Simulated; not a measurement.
**CuF2: from the listed structure to its properties**

Aim: for CuF2, relax cell and atoms and compute bands, density of states and charges.

Computed with an electronic-structure code (DFT r2SCAN, scalar-relativistic, plane waves, PAW, unless a step's input says otherwise).

## Step 1: The system as given

The structure is monoclinic, space group P2_1/c (No. 14). The conventional cell has a = 3.309 Å, b = 4.569 Å, c = 5.362 Å, α = 90.00°, β = 121.11°, γ = 90.00°. Around Cu (site symmetry -1) lie 4 F at 1.92 to 1.94 Å. Around F (site symmetry 1) lie 2 Cu at 1.92 to 1.94 Å.

Structure file:

```cif
data_structure
_symmetry_space_group_name_H-M 'P 1'
_symmetry_Int_Tables_number 1
_cell_length_a 3.3090
_cell_length_b 4.5690
_cell_length_c 5.3620
_cell_angle_alpha 90.000
_cell_angle_beta 121.110
_cell_angle_gamma 90.000
_cell_volume 69.41
loop_
_atom_site_label
_atom_site_type_symbol
_atom_site_fract_x
_atom_site_fract_y
_atom_site_fract_z
_atom_site_occupancy
Cu1 Cu 0.00000 0.00000 0.00000 1
Cu2 Cu 0.00000 0.50000 0.50000 1
F1 F 0.25580 0.29680 0.29510 1
F2 F 0.74420 0.79680 0.20490 1
F3 F 0.74420 0.70320 0.70490 1
F4 F 0.25580 0.20320 0.79510 1
```

The structure comes from the Crystallography Open Database.

## Step 2: A first look at the start

Contents of input.yaml:

```yaml
crystal:
  lattice:
    - [3.309, 0.0, 0.0]
    - [0.0, 4.569, 0.0]
    - [-2.77045, 0.0, 4.59082]
  atoms:
    - { symbol: Cu, position: [0.0, 0.0, 0.0], spin: 1.0 }
    - { symbol: Cu, position: [0.0, 0.5, 0.5], spin: 1.0 }
    - { symbol: F, position: [0.2558, 0.2968, 0.2951] }
    - { symbol: F, position: [0.7442, 0.7968, 0.2049] }
    - { symbol: F, position: [0.7442, 0.7032, 0.7049] }
    - { symbol: F, position: [0.2558, 0.2032, 0.7951] }
basis:
  ecutwfc: 500
kpoints:
  mp_grid: { grid: [6, 4, 4] }
hamiltonian:
  xc: r2scan
scf:
  occupations: { method: gaussian, width: 0.1 }
  lower_state_search: "off"
output:
  forces: true
  stress: true
  eigenvalues: true
  populations: true
magnetization:
  spin_polarized: true
```

On the command line:

```console
$ dft run input.yaml --threads 1 --pin off --max-ram 2560MiB --backend cpu --events-out ev --progress --plain --runs-dir out
```

What it wrote (excerpt; [...] marks lines left out):

```text
Warning: RAYON_NUM_THREADS=1 ignored (pool sized by the plan → 1); use --threads N
[...]
Pseudopotentials: kind: paw
Pseudopotential: Cu, paw, valence charge 19, recommended cutoff 500 eV (meta_gga), Cu.paw
Pseudopotential: F, paw, valence charge 7, recommended cutoff 500 eV (meta_gga), F.paw
Functional definition: r2SCAN
[...]
Crystal: 6 atoms, lattice volume = 69.408 Å³
Basis set: ecut = 500 eV, 1763 PW (Γ), exchange–correlation on 100×144×160 points (64 copies of the dense FFT grid, shifted against one another)
Bands: 41, of which v1, the nominal top of the filled ones, is band 33 counted from 1 (32 counted from 0)
Symmetry: 4 space group operations
[...]
  atom   3  F     -0.01611763    -0.00515754    -0.00647548
  atom   4  F      0.01611763    -0.00515754     0.00647548
  atom   5  F      0.01611763     0.00515754     0.00647548
  atom   6  F     -0.01611763     0.00515754    -0.00647548
[...]
--- Stress (GPa, compression-positive) ---
       -1.029770       0.000000       0.887807
        0.000000      -1.872942      -0.000000
        0.887848      -0.000000      -1.985488
  P = ⅓ Tr σ = -1.6294 GPa (-16.294 kbar)
--- Band table (eV; the first three rows and the last of 84) ---
[...]
--- Löwdin populations: 6 sites ---
  site symbol       q [e]    m [muB]
     0     Cu     17.5872     0.7389
     1     Cu     17.5872     0.7389
     2      F      7.6372     0.1254
     3      F      7.6372     0.1254
     4      F      7.6372     0.1254
     5      F      7.6372     0.1254
  spilling = 0.004194 (of n_electrons = 66.000000)
```

Wall time 62 s (1 thread of Arm Neoverse V2, shared host); peak memory 0.63 GiB.

By site:

| atom | moment in the atom's sphere (μB) | Löwdin electrons |
| --- | --- | --- |
| Cu1 | 0.79 | 17.59 |
| Cu2 | 0.79 | 17.59 |
| F3 | 0.11 | 7.64 |
| F4 | 0.11 | 7.64 |
| F5 | 0.11 | 7.64 |
| F6 | 0.11 | 7.64 |

The Löwdin counts miss 0.28 of the 66 electrons, which the atomic orbitals do not span, so they are no charges.

The probe gives pressure -1.6 GPa, largest force 0.02 eV/Å, gap on this mesh 0.71 eV. By this gap the next run takes a mesh of 10×6×6 and a smearing of 0.02 eV.

[end of part 1 of 4]
